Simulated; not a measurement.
# AgSbSeS (P4/mmm): convergence test of the plane-wave cutoff from a Python script

How high a cutoff does AgSbSeS (P4/mmm) need? The task is a convergence test of the plane-wave cutoff, for AgSbSeS (P4/mmm).

Program: an electronic-structure code through its Python package. Level of theory: DFT r2SCAN, plane waves, PAW. These are calculated values, not measurements.

### 1 Starting point

The structure is tetragonal, space group P4/mmm (No. 123). Conventional cell: a = 3.953 Å, b = 3.953 Å, c = 5.782 Å, α = 90.00°, β = 90.00°, γ = 90.00°. Ag (site symmetry 4/mmm) is surrounded by 4 Se at 2.80 Å and 2 S at 2.89 Å. Sb (site symmetry 4/mmm) is surrounded by 4 S at 2.80 Å and 2 Se at 2.89 Å. Around Se (site symmetry 4/mmm) lie 4 Ag at 2.80 Å and 2 Sb at 2.89 Å. Around S (site symmetry 4/mmm) lie 4 Sb at 2.80 Å and 2 Ag at 2.89 Å.

POSCAR, read by the script:

```text
AgSbSeS
1.0
   3.95336800    0.00000000    0.00000000
   0.00000000    3.95336800    0.00000000
   0.00000000    0.00000000    5.78190700
Ag Sb Se S
1 1 1 1
Direct
   0.00000000    0.00000000    0.00000000
   0.50000000    0.50000000    0.50000000
   0.50000000    0.50000000    0.00000000
   0.00000000    0.00000000    0.50000000
```

### 2 Script

agsbses.py

```python
# -*- coding: utf-8 -*-
"""Cutoff test for AgSbSeS."""

import csv
import warnings

import dft as az
from ase.io import read


def main():
    warnings.simplefilter("ignore", az.DeckWarning)

    atoms = read("POSCAR", format="vasp")
    structure = az.Crystal.from_ase(atoms)

    job = (
        structure.calculation()
        .kpoints(spacing=0.44)
        .occupations("fermi_dirac", width=0.01)
        .functional("r2scan")
    )

    rows = []
    for value in [250, 325, 400, 475]:
        r = job.basis(value).run().report
        rows.append((value, r["free_energy_ev"] / len(r["lattice"]["sites"]), r["n_iterations"], r["n_pw"]))

    with open("ecut.csv", "w", newline="") as handle:
        writer = csv.writer(handle)
        writer.writerow(["cutoff (eV)", "F/atom (eV)", "iterations", "plane waves"])
        writer.writerows([round(v, 5) if isinstance(v, float) else v for v in row] for row in rows)

    # the last row is the reference
    for row in rows[:-1]:
        shift = 1000 * (row[1] - rows[-1][1])
        print(f"{row[0]}: {shift:+.2f} meV/atom" + ("  (within 5 meV)" if abs(shift) < 5 else ""))


if __name__ == "__main__":
    main()
```

### 3 The calls as engine input

The engine receives this input (first run):

```yaml
crystal:
  lattice:
    - [3.953368, 0.0, 0.0]
    - [0.0, 3.953368, 0.0]
    - [0.0, 0.0, 5.781907]
  atoms:
    - { symbol: Ag, position: [0.0, 0.0, 0.0] }
    - { symbol: Sb, position: [0.5, 0.5, 0.5] }
    - { symbol: Se, position: [0.5, 0.5, 0.0] }
    - { symbol: S, position: [0.0, 0.0, 0.5] }
basis:
  ecutwfc: 250.0
kpoints:
  mp_grid:
    kspacing: 0.44
hamiltonian:
  xc: r2scan
scf:
  occupations:
    method: fermi_dirac
    width: 0.01
```

### 4 Running it

Launch:

```
$ python agsbses.py
```

The log of the run:

```text
250: +756.80 meV/atom
325: +16.43 meV/atom
400: +1.73 meV/atom  (within 5 meV)
```

Run time: 10 s. Hardware: 1 thread of Intel Xeon Platinum 8488C (Sapphire Rapids), shared host; peak memory 0.65 GiB.

It wrote ecut.csv:

```csv
cutoff (eV),F/atom (eV),iterations,plane waves
250,-5121.15361,9,807
325,-5121.89398,9,1197
400,-5121.90868,9,1659
475,-5121.91041,9,2129
```

### 5 What changed from run to run

The engine's inputs for the other runs:

Run 2, against run 1:

```diff
@@ -12 +12 @@
-  ecutwfc: 250.0
+  ecutwfc: 325.0
```

Run 3, against run 1:

```diff
@@ -12 +12 @@
-  ecutwfc: 250.0
+  ecutwfc: 400.0
```

Run 4, against run 1:

```diff
@@ -12 +12 @@
-  ecutwfc: 250.0
+  ecutwfc: 475.0
```

Lines on the test bed's own set-up are left out of the output.

### 6 The runs side by side

One row for each of the 4 runs:

```csv
run,cutoff (eV),energy from run 4 (meV/atom),SCF cycles,CPU time (s)
1,250,756.80,9,1.6
2,325,16.43,9,1.7
3,400,1.73,9,2.3
4,475,0.00,9,3
```

Energies are free energies F = E - TS of the smeared occupations. 

### 7 Results

| quantity | value |
| --- | --- |
| runs compared | 4 |
| last run but one, from the last | +1.73 meV/atom |
| within 5 meV/atom of the last run from | 400 |

**Reading.** Runs 1, 2, 3, 4: each has a cutoff under the recommended one, so what rests on them isn't a property of the system. From cutoff 400 eV on it stays within 5 meV/atom of the last run, but not within 1. The energy falls with every larger basis, as the variational principle has it. The gap on the mesh is very small: a semilocal functional closes or nearly closes the gap of many narrow semiconductors. The structure comes from a database of computed cells and needn't be a stable or known phase. Shifts are counted from the last row, which is itself no proven limit.
